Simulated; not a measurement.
# CH3Ga (triplet): PBE, r2SCAN, B97M-V, PBE0, B3LYP over vertical spin and charge gaps and displaced geometries, cc-pVDZ, part 2 of 3

Gaussian basis; cc-pVDZ, all electrons in the functionals. Earlier steps stand in the parts before.

### Step 15. r2SCAN, displaced geometry v2

File in.yaml:

```yaml
crystal:
  periodic: [false, false, false]
  atoms:
    - {symbol: C, position_ang: [0.138026, -0.093407, 1.614560]}
    - {symbol: Ga, position_ang: [-0.026848, 0.013033, -0.284957]}
    - {symbol: H, position_ang: [0.049772, 0.305744, 2.617044]}
    - {symbol: H, position_ang: [0.132881, 1.336224, -0.958069]}
    - {symbol: H, position_ang: [0.029822, -1.430481, -1.186689]}
basis:
  gaussian: {orbitals: cc-pVDZ}
magnetization: {spin_polarized: true, initial_magnetization: 2}
hamiltonian: {xc: {name: r2SCAN}}
output: {forces: true}
```

The run is started by

```bash
$ dft run in.yaml --threads 1 --pin off --events-out ev --progress --plain --max-ram 2393MiB
```

What it wrote:

```text
Functional definition: r2SCAN
  name "r2SCAN"
  cite "Furness, Kaplan, Ning, Perdew & Sun, J. Phys. Chem. Lett. 11, 8208 (2020) doi:10.1021/acs.jpclett.0c02405"
  cite "Furness, Kaplan, Ning, Perdew & Sun, J. Phys. Chem. Lett. 11, 9248 (2020) doi:10.1021/acs.jpclett.0c03077"
  parent r2scan
  parameter k0 = 0.174
  parameter k1 = 0.065
  parameter a1 = 4.9479
  exchange = r2scan_x(k0 = k0, k1 = k1, a1 = a1)
  correlation = r2scan_c
732 factors; their error is unknown
mean field evaluation 1: about -53455.3747 eV, gradient 2.0e1 eV
mean field evaluation 2: about -53452.2395 eV, gradient 2.8e1 eV
mean field evaluation 4: about -53457.7041 eV, gradient 9.8e-1 eV
mean field evaluation 8: about -53457.6967 eV, gradient 2.3e-2 eV
mean field -53457.69670997 eV, -1964.5341191632 hartree, gradient 6.2e-5 eV, S^2 2.013926; 0 other end points of the search recorded, 0 dependent functions left out
the calculation of the forces begins
reference -53457.69672362 eV, -1964.5341196647 hartree; 21, 19 occupied and 35, 37 virtual orbitals, 732 factors
Total energy: -53457.69672362 eV, -1964.5341196647 hartree
Atom 0 at     0.138026    -0.093407     1.614560 Å, force    -0.206393    -0.224859    -0.401886 eV/Å
Atom 1 at    -0.026848     0.013033    -0.284957 Å, force     0.493866    -2.230108    -0.392006 eV/Å
Atom 2 at     0.049772     0.305744     2.617044 Å, force     0.023101     0.170213     0.474644 eV/Å
Atom 3 at     0.132881     1.336224    -0.958069 Å, force    -0.095734     1.035662    -0.534030 eV/Å
Atom 4 at     0.029822    -1.430481    -1.186689 Å, force    -0.214840     1.249092     0.853277 eV/Å
Dipole moment:    -0.085499     0.139199     0.107335 e Å
```

It took 2 s on 1 thread of Intel Xeon 6975P-C, shared host.

From the report: ⟨S²⟩ of the determinant 2.014 (pure triplet: 2.00).

From charge 0, triplet: +4.7 kcal/mol.

### Step 16. B97M-V, charge 0, triplet

File in.yaml:

```yaml
crystal:
  periodic: [false, false, false]
  atoms:
    - {symbol: C, position_ang: [0.000000, -0.088918, 1.623428]}
    - {symbol: Ga, position_ang: [0.000000, 0.009148, -0.287682]}
    - {symbol: H, position_ang: [0.000000, 0.334283, 2.622499]}
    - {symbol: H, position_ang: [0.000000, 1.420032, -0.970828]}
    - {symbol: H, position_ang: [0.000000, -1.327540, -1.096565]}
basis:
  gaussian: {orbitals: cc-pVDZ}
magnetization: {spin_polarized: true, initial_magnetization: 2}
hamiltonian: {xc: {name: B97M-V}}
```

The command is unchanged.

What it wrote (excerpt; [...] marks lines left out):

```text
Functional definition: B97M-V
  name "B97M-V"
  cite "Mardirossian & Head-Gordon, J. Chem. Phys. 142, 074111 (2015) doi:10.1063/1.4907719"
  cite "Becke, J. Chem. Phys. 107, 8554 (1997) doi:10.1063/1.475007"
  cite "Vydrov & Van Voorhis, J. Chem. Phys. 133, 244103 (2010) doi:10.1063/1.3521275"
  # Of w^i u^j: cxij and so on, Table III.
[...]
  gx(w, u) = cx00 + cx01*u + cx02*u^2 + (cx10 + cx11*u)*w
[...]
  gos(w, u) = cos00 + cos01*u + cos03*u^3 + cos10*w + cos32*w^3*u^2
[...]
      + integral(e_c_pw_mod_opposite_spin*gos(b97_w_opposite, b97_u_opposite)) + vv10(b, c)
732 factors; their error is unknown
[...]
mean field -53448.79705676 eV, -1964.2070629402 hartree, gradient 2.0e-5 eV, S^2 2.011545; 0 other end points of the search recorded, 0 dependent functions left out
reference -53448.79711080 eV, -1964.2070649262 hartree; 21, 19 occupied and 35, 37 virtual orbitals, 732 factors
Total energy: -53448.79711080 eV, -1964.2070649262 hartree
```

It took 3.1 s on 1 thread of Intel Xeon 6975P-C, shared host.

From the report: ⟨S²⟩ of the determinant 2.012 (pure triplet: 2.00).

### Step 17. B97M-V, charge 0, singlet

Edit in.yaml of step 16 so:

```diff
@@ -10,3 +10,3 @@
   gaussian: {orbitals: cc-pVDZ}
-magnetization: {spin_polarized: true, initial_magnetization: 2}
+magnetization: {spin_polarized: true, initial_magnetization: 0}
 hamiltonian: {xc: {name: B97M-V}}
```

Same command.

What it wrote (excerpt; [...] marks lines left out):

```text
Functional definition: B97M-V
  name "B97M-V"
  cite "Mardirossian & Head-Gordon, J. Chem. Phys. 142, 074111 (2015) doi:10.1063/1.4907719"
  cite "Becke, J. Chem. Phys. 107, 8554 (1997) doi:10.1063/1.475007"
  cite "Vydrov & Van Voorhis, J. Chem. Phys. 133, 244103 (2010) doi:10.1063/1.3521275"
  # Of w^i u^j: cxij and so on, Table III.
[...]
  gx(w, u) = cx00 + cx01*u + cx02*u^2 + (cx10 + cx11*u)*w
[...]
  gos(w, u) = cos00 + cos01*u + cos03*u^3 + cos10*w + cos32*w^3*u^2
[...]
      + integral(e_c_pw_mod_opposite_spin*gos(b97_w_opposite, b97_u_opposite)) + vv10(b, c)
732 factors; their error is unknown
[...]
mean field -53448.38226481 eV, -1964.1918196172 hartree, gradient 6.3e-6 eV, S^2 0.927542; 10 other end points of the search recorded, 0 dependent functions left out
reference -53448.38231796 eV, -1964.1918215703 hartree; 20, 20 occupied and 36, 36 virtual orbitals, 732 factors
Total energy: -53448.38231796 eV, -1964.1918215703 hartree
```

Wall time 20 s (1 thread of Intel Xeon 6975P-C, shared host).

From the report: ⟨S²⟩ of the determinant 0.928 (pure singlet: 0.00). The determinant of B97M-V (⟨S²⟩ 0.93) is far from a pure spin state, so its energy mixes those of several spin states; that is harmless only where they are near-degenerate.

From charge 0, triplet: +9.6 kcal/mol.

### Step 18. B97M-V, charge 1, doublet

Edit in.yaml of step 17 so:

```diff
@@ -10,3 +10,4 @@
   gaussian: {orbitals: cc-pVDZ}
-magnetization: {spin_polarized: true, initial_magnetization: 0}
+total_charge: 1
+magnetization: {spin_polarized: true, initial_magnetization: 1}
 hamiltonian: {xc: {name: B97M-V}}
```

Launched as before.

What it wrote (excerpt; [...] marks lines left out):

```text
Functional definition: B97M-V
  name "B97M-V"
  cite "Mardirossian & Head-Gordon, J. Chem. Phys. 142, 074111 (2015) doi:10.1063/1.4907719"
  cite "Becke, J. Chem. Phys. 107, 8554 (1997) doi:10.1063/1.475007"
  cite "Vydrov & Van Voorhis, J. Chem. Phys. 133, 244103 (2010) doi:10.1063/1.3521275"
  # Of w^i u^j: cxij and so on, Table III.
[...]
  gx(w, u) = cx00 + cx01*u + cx02*u^2 + (cx10 + cx11*u)*w
[...]
  gos(w, u) = cos00 + cos01*u + cos03*u^3 + cos10*w + cos32*w^3*u^2
[...]
      + integral(e_c_pw_mod_opposite_spin*gos(b97_w_opposite, b97_u_opposite)) + vv10(b, c)
732 factors; their error is unknown
[...]
mean field -53439.55154725 eV, -1963.8672967326 hartree, gradient 1.4e-5 eV, S^2 0.810362; 7 other end points of the search recorded, 0 dependent functions left out
reference -53439.55160009 eV, -1963.8672986743 hartree; 20, 19 occupied and 36, 37 virtual orbitals, 732 factors
Total energy: -53439.55160009 eV, -1963.8672986743 hartree
```

It took 9.5 s on 1 thread of Intel Xeon 6975P-C, shared host.

From the report: ⟨S²⟩ of the determinant 0.810 (pure doublet: 0.75).

From charge 0, triplet: +213.2 kcal/mol.

### Step 19. PBE0, charge 0, triplet

Edit in.yaml of step 18 so:

```diff
@@ -10,4 +10,4 @@
   gaussian: {orbitals: cc-pVDZ}
-total_charge: 1
-magnetization: {spin_polarized: true, initial_magnetization: 1}
-hamiltonian: {xc: {name: B97M-V}}
+magnetization: {spin_polarized: true, initial_magnetization: 2}
+hamiltonian: {xc: {name: PBE0}}
+output: {forces: true, orbitals: {seedname: orbitals}}
```

Same command.

What it wrote:

```text
Functional definition: PBE0
  name "PBE0"
  cite "Adamo & Barone, J. Chem. Phys. 110, 6158 (1999) doi:10.1063/1.478522"
  cite "Perdew, Burke & Ernzerhof, Phys. Rev. Lett. 77, 3865 (1996) doi:10.1103/PhysRevLett.77.3865"
  parent pbe
  parameter a = 0.25
  parameter kappa = 0.804
  parameter beta = 0.06672455060314922
  exchange = (1 - a)*pbe_x(kappa = kappa, mu = beta*pi^2/3) + a*exact_x
  correlation = pbe_c(beta = beta)
585 factors; integrals over basis functions are off by at most 7.7e-4 eV
mean field evaluation 1: about -53448.8953 eV, gradient 1.6e1 eV
mean field evaluation 2: about -53448.4545 eV, gradient 1.8e1 eV
mean field evaluation 4: about -53450.5335 eV, gradient 3.9e-1 eV
mean field evaluation 8: about -53450.5719 eV, gradient 4.4e-2 eV
mean field evaluation 16: about -53450.5720 eV, gradient 3.8e-5 eV
mean field -53450.57195710 eV, -1964.2722893247 hartree, gradient 3.8e-5 eV, S^2 2.009092; 0 other end points of the search recorded, 0 dependent functions left out
the calculation of the forces begins
reference -53450.57198494 eV, -1964.2722903474 hartree; 21, 19 occupied and 35, 37 virtual orbitals, 585 factors
Total energy: -53450.57198494 eV, -1964.2722903474 hartree
Atom 0 at     0.000000    -0.088918     1.623428 Å, force     0.000000    -0.160276    -0.281944 eV/Å
Atom 1 at     0.000000     0.009148    -0.287682 Å, force    -0.000000     0.006845    -0.048335 eV/Å
Atom 2 at     0.000000     0.334283     2.622499 Å, force    -0.000000     0.151452     0.357806 eV/Å
Atom 3 at     0.000000     1.420032    -0.970828 Å, force     0.000000     0.037853    -0.015714 eV/Å
Atom 4 at     0.000000    -1.327540    -1.096565 Å, force     0.000000    -0.035874    -0.011814 eV/Å
Dipole moment:    -0.000000     0.069758     0.067461 e Å
```

Run time: 1.5 s. Hardware: 1 thread of Intel Xeon 6975P-C, shared host.

From the report: ⟨S²⟩ of the determinant 2.009 (pure triplet: 2.00).

### Step 20. PBE0, charge 0, singlet

Edit in.yaml of step 19 so:

```diff
@@ -10,4 +10,4 @@
   gaussian: {orbitals: cc-pVDZ}
-magnetization: {spin_polarized: true, initial_magnetization: 2}
+magnetization: {spin_polarized: true, initial_magnetization: 0}
 hamiltonian: {xc: {name: PBE0}}
-output: {forces: true, orbitals: {seedname: orbitals}}
+output: {orbitals: {seedname: orbitals}}
```

The command is unchanged.

What it wrote (excerpt; [...] marks lines left out):

```text
Functional definition: PBE0
  name "PBE0"
  cite "Adamo & Barone, J. Chem. Phys. 110, 6158 (1999) doi:10.1063/1.478522"
  cite "Perdew, Burke & Ernzerhof, Phys. Rev. Lett. 77, 3865 (1996) doi:10.1103/PhysRevLett.77.3865"
  parent pbe
[...]
585 factors; integrals over basis functions are off by at most 7.7e-4 eV
[...]
mean field -53450.13876209 eV, -1964.2563697015 hartree, gradient 8.9e-6 eV, S^2 0.968635; 4 other end points of the search recorded, 0 dependent functions left out
reference -53450.13878951 eV, -1964.2563707092 hartree; 20, 20 occupied and 36, 36 virtual orbitals, 585 factors
Total energy: -53450.13878951 eV, -1964.2563707092 hartree
```

Wall time 3.4 s (1 thread of Intel Xeon 6975P-C, shared host).

From the report: ⟨S²⟩ of the determinant 0.969 (pure singlet: 0.00). The determinant of PBE0 (⟨S²⟩ 0.97) is far from a pure spin state, so its energy mixes those of several spin states; that is harmless only where they are near-degenerate.

From charge 0, triplet: +10.0 kcal/mol.

### Step 21. PBE0, charge 0, quintet

Edit in.yaml of step 20 so:

```diff
@@ -10,4 +10,4 @@
   gaussian: {orbitals: cc-pVDZ}
-magnetization: {spin_polarized: true, initial_magnetization: 0}
+magnetization: {spin_polarized: true, initial_magnetization: 4}
 hamiltonian: {xc: {name: PBE0}}
-output: {orbitals: {seedname: orbitals}}
+output: {forces: true, orbitals: {seedname: orbitals}}
```

Same command.

What it wrote:

```text
Functional definition: PBE0
  name "PBE0"
  cite "Adamo & Barone, J. Chem. Phys. 110, 6158 (1999) doi:10.1063/1.478522"
  cite "Perdew, Burke & Ernzerhof, Phys. Rev. Lett. 77, 3865 (1996) doi:10.1103/PhysRevLett.77.3865"
  parent pbe
  parameter a = 0.25
  parameter kappa = 0.804
  parameter beta = 0.06672455060314922
  exchange = (1 - a)*pbe_x(kappa = kappa, mu = beta*pi^2/3) + a*exact_x
  correlation = pbe_c(beta = beta)
585 factors; integrals over basis functions are off by at most 7.7e-4 eV
mean field evaluation 1: about -53443.0090 eV, gradient 1.7e1 eV
mean field evaluation 2: about -53438.6086 eV, gradient 2.7e1 eV
mean field evaluation 4: about -53444.7804 eV, gradient 1.9e0 eV
mean field evaluation 8: about -53444.8607 eV, gradient 1.1e-1 eV
mean field evaluation 16: about -53444.8610 eV, gradient 4.6e-3 eV
mean field evaluation 32: about -53444.7432 eV, gradient 6.0e-1 eV
mean field -53444.86101231 eV, -1964.0624159744 hartree, gradient 1.2e-6 eV, S^2 6.016785; 2 other end points of the search recorded, 0 dependent functions left out
the calculation of the forces begins
reference -53444.86104398 eV, -1964.0624171384 hartree; 22, 18 occupied and 34, 38 virtual orbitals, 585 factors
Total energy: -53444.86104398 eV, -1964.0624171384 hartree
Atom 0 at     0.000000    -0.088918     1.623428 Å, force     0.000000    -0.789864     0.888935 eV/Å
Atom 1 at     0.000000     0.009148    -0.287682 Å, force    -0.000000     1.031529     1.269900 eV/Å
Atom 2 at     0.000000     0.334283     2.622499 Å, force    -0.000000     0.254019     0.215987 eV/Å
Atom 3 at     0.000000     1.420032    -0.970828 Å, force    -0.000000     0.199654    -1.274460 eV/Å
Atom 4 at     0.000000    -1.327540    -1.096565 Å, force    -0.000000    -0.695338    -1.100363 eV/Å
Dipole moment:    -0.000000    -0.044031    -0.181155 e Å
```

It took 3 s on 1 thread of Intel Xeon 6975P-C, shared host.

From the report: ⟨S²⟩ of the determinant 6.017 (pure quintet: 6.00).

From charge 0, triplet: +131.7 kcal/mol.

### Step 22. PBE0, charge 1, doublet

Edit in.yaml of step 21 so:

```diff
@@ -10,3 +10,4 @@
   gaussian: {orbitals: cc-pVDZ}
-magnetization: {spin_polarized: true, initial_magnetization: 4}
+total_charge: 1
+magnetization: {spin_polarized: true, initial_magnetization: 1}
 hamiltonian: {xc: {name: PBE0}}
```

The command is unchanged.

What it wrote:

```text
Functional definition: PBE0
  name "PBE0"
  cite "Adamo & Barone, J. Chem. Phys. 110, 6158 (1999) doi:10.1063/1.478522"
  cite "Perdew, Burke & Ernzerhof, Phys. Rev. Lett. 77, 3865 (1996) doi:10.1103/PhysRevLett.77.3865"
  parent pbe
  parameter a = 0.25
  parameter kappa = 0.804
  parameter beta = 0.06672455060314922
  exchange = (1 - a)*pbe_x(kappa = kappa, mu = beta*pi^2/3) + a*exact_x
  correlation = pbe_c(beta = beta)
585 factors; integrals over basis functions are off by at most 7.7e-4 eV
mean field evaluation 1: about -53431.4046 eV, gradient 3.8e1 eV
mean field evaluation 2: about -53412.3524 eV, gradient 5.3e1 eV
mean field evaluation 4: about -53441.1203 eV, gradient 2.2e0 eV
mean field evaluation 8: about -53441.2060 eV, gradient 2.2e-1 eV
mean field evaluation 16: about -53441.2128 eV, gradient 1.0e-2 eV
mean field evaluation 32: about -53440.8457 eV, gradient 3.1e0 eV
mean field -53441.21276964 eV, -1963.9283455292 hartree, gradient 1.8e-5 eV, S^2 0.828397; 3 other end points of the search recorded, 0 dependent functions left out
the calculation of the forces begins
reference -53441.21279657 eV, -1963.9283465190 hartree; 20, 19 occupied and 36, 37 virtual orbitals, 585 factors
Total energy: -53441.21279657 eV, -1963.9283465190 hartree
Atom 0 at     0.000000    -0.088918     1.623428 Å, force    -0.000000     1.315588    -0.506450 eV/Å
Atom 1 at     0.000000     0.009148    -0.287682 Å, force    -0.000000    -1.116896    -1.082157 eV/Å
Atom 2 at     0.000000     0.334283     2.622499 Å, force     0.000000    -0.489377     1.055516 eV/Å
Atom 3 at     0.000000     1.420032    -0.970828 Å, force     0.000000     0.206138     0.436958 eV/Å
Atom 4 at     0.000000    -1.327540    -1.096565 Å, force     0.000000     0.084547     0.096133 eV/Å
Dipole moment:    -0.000000     0.110345     0.634018 e Å
```

Run time: 1.9 s. Hardware: 1 thread of Intel Xeon 6975P-C, shared host.

From the report: ⟨S²⟩ of the determinant 0.828 (pure doublet: 0.75).

From charge 0, triplet: +215.8 kcal/mol.

### Step 23. PBE0, charge 1, quartet

Edit in.yaml of step 22 so:

```diff
@@ -11,4 +11,4 @@
 total_charge: 1
-magnetization: {spin_polarized: true, initial_magnetization: 1}
+magnetization: {spin_polarized: true, initial_magnetization: 3}
 hamiltonian: {xc: {name: PBE0}}
-output: {forces: true, orbitals: {seedname: orbitals}}
+output: {orbitals: {seedname: orbitals}}
```

The command is unchanged.

What it wrote (excerpt; [...] marks lines left out):

```text
Functional definition: PBE0
  name "PBE0"
  cite "Adamo & Barone, J. Chem. Phys. 110, 6158 (1999) doi:10.1063/1.478522"
  cite "Perdew, Burke & Ernzerhof, Phys. Rev. Lett. 77, 3865 (1996) doi:10.1103/PhysRevLett.77.3865"
  parent pbe
[...]
585 factors; integrals over basis functions are off by at most 7.7e-4 eV
[...]
mean field -53439.47283280 eV, -1963.8644040298 hartree, gradient 4.6e-6 eV, S^2 3.773740; 2 other end points of the search recorded, 0 dependent functions left out
reference -53439.47286109 eV, -1963.8644050694 hartree; 21, 18 occupied and 35, 38 virtual orbitals, 585 factors
Total energy: -53439.47286109 eV, -1963.8644050694 hartree
```

Run time: 1.9 s. Hardware: 1 thread of Intel Xeon 6975P-C, shared host.

From the report: ⟨S²⟩ of the determinant 3.774 (pure quartet: 3.75).

From charge 0, triplet: +256.0 kcal/mol.

### Step 24. PBE0, displaced geometry v1

File in.yaml:

```yaml
crystal:
  periodic: [false, false, false]
  atoms:
    - {symbol: C, position_ang: [0.001952, -0.075878, 1.634425]}
    - {symbol: Ga, position_ang: [0.001119, 0.006046, -0.287838]}
    - {symbol: H, position_ang: [0.049083, 0.390491, 2.579729]}
    - {symbol: H, position_ang: [-0.053694, 1.413426, -0.983795]}
    - {symbol: H, position_ang: [-0.096078, -1.317967, -1.161022]}
basis:
  gaussian: {orbitals: cc-pVDZ}
magnetization: {spin_polarized: true, initial_magnetization: 2}
hamiltonian: {xc: {name: PBE0}}
output: {forces: true, orbitals: {seedname: orbitals}}
```

The command is unchanged.

What it wrote:

```text
Functional definition: PBE0
  name "PBE0"
  cite "Adamo & Barone, J. Chem. Phys. 110, 6158 (1999) doi:10.1063/1.478522"
  cite "Perdew, Burke & Ernzerhof, Phys. Rev. Lett. 77, 3865 (1996) doi:10.1103/PhysRevLett.77.3865"
  parent pbe
  parameter a = 0.25
  parameter kappa = 0.804
  parameter beta = 0.06672455060314922
  exchange = (1 - a)*pbe_x(kappa = kappa, mu = beta*pi^2/3) + a*exact_x
  correlation = pbe_c(beta = beta)
585 factors; integrals over basis functions are off by at most 8.0e-4 eV
mean field evaluation 1: about -53448.7799 eV, gradient 1.7e1 eV
mean field evaluation 2: about -53448.2669 eV, gradient 1.8e1 eV
mean field evaluation 4: about -53450.4854 eV, gradient 4.2e-1 eV
mean field evaluation 8: about -53450.5261 eV, gradient 4.7e-2 eV
mean field evaluation 16: about -53450.5261 eV, gradient 5.8e-5 eV
mean field -53450.52612889 eV, -1964.2706051688 hartree, gradient 5.8e-5 eV, S^2 2.008921; 0 other end points of the search recorded, 0 dependent functions left out
the calculation of the forces begins
reference -53450.52615666 eV, -1964.2706061895 hartree; 21, 19 occupied and 35, 37 virtual orbitals, 585 factors
Total energy: -53450.52615666 eV, -1964.2706061895 hartree
Atom 0 at     0.001952    -0.075878     1.634425 Å, force     0.012102    -0.728080    -1.618158 eV/Å
Atom 1 at     0.001119     0.006046    -0.287838 Å, force    -0.267519    -0.219106    -0.152396 eV/Å
Atom 2 at     0.049083     0.390491     2.579729 Å, force     0.060232     0.696315     1.472214 eV/Å
Atom 3 at    -0.053694     1.413426    -0.983795 Å, force     0.090247     0.043150     0.030099 eV/Å
Atom 4 at    -0.096078    -1.317967    -1.161022 Å, force     0.104938     0.207721     0.268242 eV/Å
Dipole moment:     0.040023     0.073437     0.081985 e Å
```

Wall time 1.5 s (1 thread of Intel Xeon 6975P-C, shared host).

From the report: ⟨S²⟩ of the determinant 2.009 (pure triplet: 2.00).

From charge 0, triplet: +1.1 kcal/mol.

[end of part 2 of 3]
